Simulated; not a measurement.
**Nudged elastic band run: Mn4Al4Ge4B**

The input (input.yaml):

```yaml
crystal:
  lattice:
    - [-3.914, -3.914, 0.0]
    - [3.914, -3.914, 0.0]
    - [0.0, 0.0, 5.933]
  atoms:
    - { symbol: Mn, position: [0.46926638, 0.51548196, -0.02719838], spin: 1.11 }
    - { symbol: Mn, position: [-0.03006896, 0.49720556, -0.00237365], spin: 1.59 }
    - { symbol: Al, position: [0.21100396, 0.74991205, 0.68797776] }
    - { symbol: Al, position: [0.37583618, 0.2498512, 0.30208985] }
    - { symbol: Ge, position: [0.23082164, 0.74988927, 0.26021884] }
    - { symbol: Ge, position: [0.2200668, 0.24991408, 0.72886955] }
    - { symbol: Mn, position: [-0.02999468, 0.00270073, -0.00233195], spin: 1.59 }
    - { symbol: Mn, position: [0.46928391, -0.0156821, -0.0272], spin: 1.11 }
    - { symbol: Al, position: [0.69829775, 0.24988123, 0.69726816] }
    - { symbol: Al, position: [0.72130594, 0.74999062, 0.27427542] }
    - { symbol: Ge, position: [0.92086027, 0.25002238, 0.34625997] }
    - { symbol: Ge, position: [0.72444883, 0.74991532, 0.70567937] }
    - { symbol: B, position: [0.69523557, 0.2499042, 0.05857476], spin: -0.08 }
magnetization:
  spin_polarized: true
basis:
  ecutwfc: 420.0
kpoints:
  mp_grid: { grid: [3, 3, 3] }
hamiltonian:
  xc: pbe
scf:
  occupations: { method: gaussian, width: 0.15 }
  lower_state_search: "off"
neb:
  images: 7
  f_tol: 0.05
  initial_path: linear
  max_iterations: 18
  optimiser: lbfgs
  final_atoms:
    - { symbol: Mn, position: [0.53017726, 0.51480348, 0.02815691] }
    - { symbol: Mn, position: [0.02938761, 0.49661295, 0.00348129] }
    - { symbol: Al, position: [0.27783202, 0.74967391, 0.72644383] }
    - { symbol: Al, position: [0.30186184, 0.24882579, 0.30441727] }
    - { symbol: Ge, position: [0.27463538, 0.74908657, 0.29530163] }
    - { symbol: Ge, position: [0.0781097, 0.2499078, 0.65506021] }
    - { symbol: Mn, position: [0.02894043, 0.00216805, 0.00317638] }
    - { symbol: Mn, position: [0.53009217, -0.01681616, 0.02818381] }
    - { symbol: Al, position: [0.62337288, 0.24868336, 0.69911288] }
    - { symbol: Al, position: [0.78868459, 0.74909622, 0.313081] }
    - { symbol: Ge, position: [0.77941706, 0.24908269, 0.27188765] }
    - { symbol: Ge, position: [0.76834754, 0.74910617, 0.74064532] }
    - { symbol: B, position: [0.30373718, 0.24899185, -0.05716785] }
  order_check: false
```

Command:

```bash
$ dft run input.yaml --threads 4 --pin off --max-ram 10240MiB --backend cpu --events-out ev --progress --plain --runs-dir out
```

Output, in part (warnings, iteration lines):

```
NEB end point (image 0): max|allowed force component| = 2.076e-2 eV/Å (the criterion of neb.relax_end_points is 1.000e-2)
NEB end point (image 8): max|allowed force component| = 1.174e-2 eV/Å (the criterion of neb.relax_end_points is 1.000e-2)
NEB iter   1: max|band force component| = 1.033e1 eV/Å  barrier→ = 6.9368 eV  barrier← = 6.9369 eV  Δτ_max = 0.2000 Å  (267 SCF iters)
NEB iter   2: max|band force component| = 3.050e0 eV/Å  barrier→ = 3.6447 eV  barrier← = 3.6448 eV  Δτ_max = 0.0840 Å  (142 SCF iters)
NEB iter   3: max|band force component| = 8.735e-1 eV/Å  barrier→ = 3.4113 eV  barrier← = 3.4114 eV  Δτ_max = 0.0389 Å  (130 SCF iters)
NEB iter   4: max|band force component| = 5.336e-1 eV/Å  barrier→ = 3.3350 eV  barrier← = 3.3351 eV  Δτ_max = 0.0592 Å  (116 SCF iters)
NEB iter   5: max|band force component| = 7.159e-1 eV/Å  barrier→ = 3.2432 eV  barrier← = 3.2433 eV  Δτ_max = 0.0130 Å  (126 SCF iters)
NEB iter   6: max|band force component| = 3.384e-1 eV/Å  barrier→ = 3.2271 eV  barrier← = 3.2271 eV  CI = image 4  Δτ_max = 0.0079 Å  (91 SCF iters)
NEB iter   7: max|band force component| = 3.274e-1 eV/Å  barrier→ = 3.2125 eV  barrier← = 3.2126 eV  CI = image 4  Δτ_max = 0.1324 Å  (79 SCF iters)
NEB iter   8: max|band force component| = 8.757e-1 eV/Å  barrier→ = 3.0092 eV  barrier← = 3.0092 eV  CI = image 4  Δτ_max = 0.0134 Å  (116 SCF iters)
[... lines left out ...]
NEB iter  18: max|band force component| = 1.666e-1 eV/Å  barrier→ = 2.6590 eV  barrier← = 2.6590 eV  CI = image 4  Δτ_max = 0.0265 Å  (90 SCF iters)
Error: NEB band did not converge after 18 iterations: max|band force component| = 1.67e-1 eV/Å (threshold 5.0e-2); raise `neb.max_iterations` in a new run, which can start from the last band evaluated (`neb.initial_path`, with `crystal.atoms` and `neb.final_atoms` set to its first and last images), …
```

It did not converge within its limit. The band didn't meet its force threshold, so its energies are provisional: the largest band force was still 0.17 eV/Å, and over the last iterations the top moved between 2.66 and 2.69 eV. Limits of this set-up: coarse k mesh, a small cell, in which the defect meets its images, a typed lattice constant that wasn't relaxed here.

Final band (atoms are numbered from 1 in the order of the input):

| image | path coordinate (Å) | energy (eV) | Mn1–Ge6 (Å) | Ge6–Mn8 (Å) | Ge11–B13 (Å) |
| --- | --- | --- | --- | --- | --- |
| 0 | 0.00 | 0.00 | 2.48 | 2.48 | 2.11 |
| 1 | 0.46 | 0.14 | 2.52 | 2.53 | 2.03 |
| 2 | 0.92 | 0.97 | 2.60 | 2.60 | 1.99 |
| 3 | 1.40 | 2.16 | 2.70 | 2.71 | 2.08 |
| 4 | 1.88 | 2.66 | 2.83 | 2.84 | 2.25 |
| 5 | 2.36 | 2.16 | 3.07 | 3.07 | 2.59 |
| 6 | 2.84 | 0.96 | 3.29 | 3.30 | 2.94 |
| 7 | 3.30 | 0.14 | 3.51 | 3.51 | 3.21 |
| 8 | 3.76 | 0.00 | 3.65 | 3.65 | 3.28 |

The run took 24 min on 4 threads of Intel(R) Xeon(R) Platinum 8488C (Sapphire Rapids), on a shared host, peak memory 2.3 GiB.
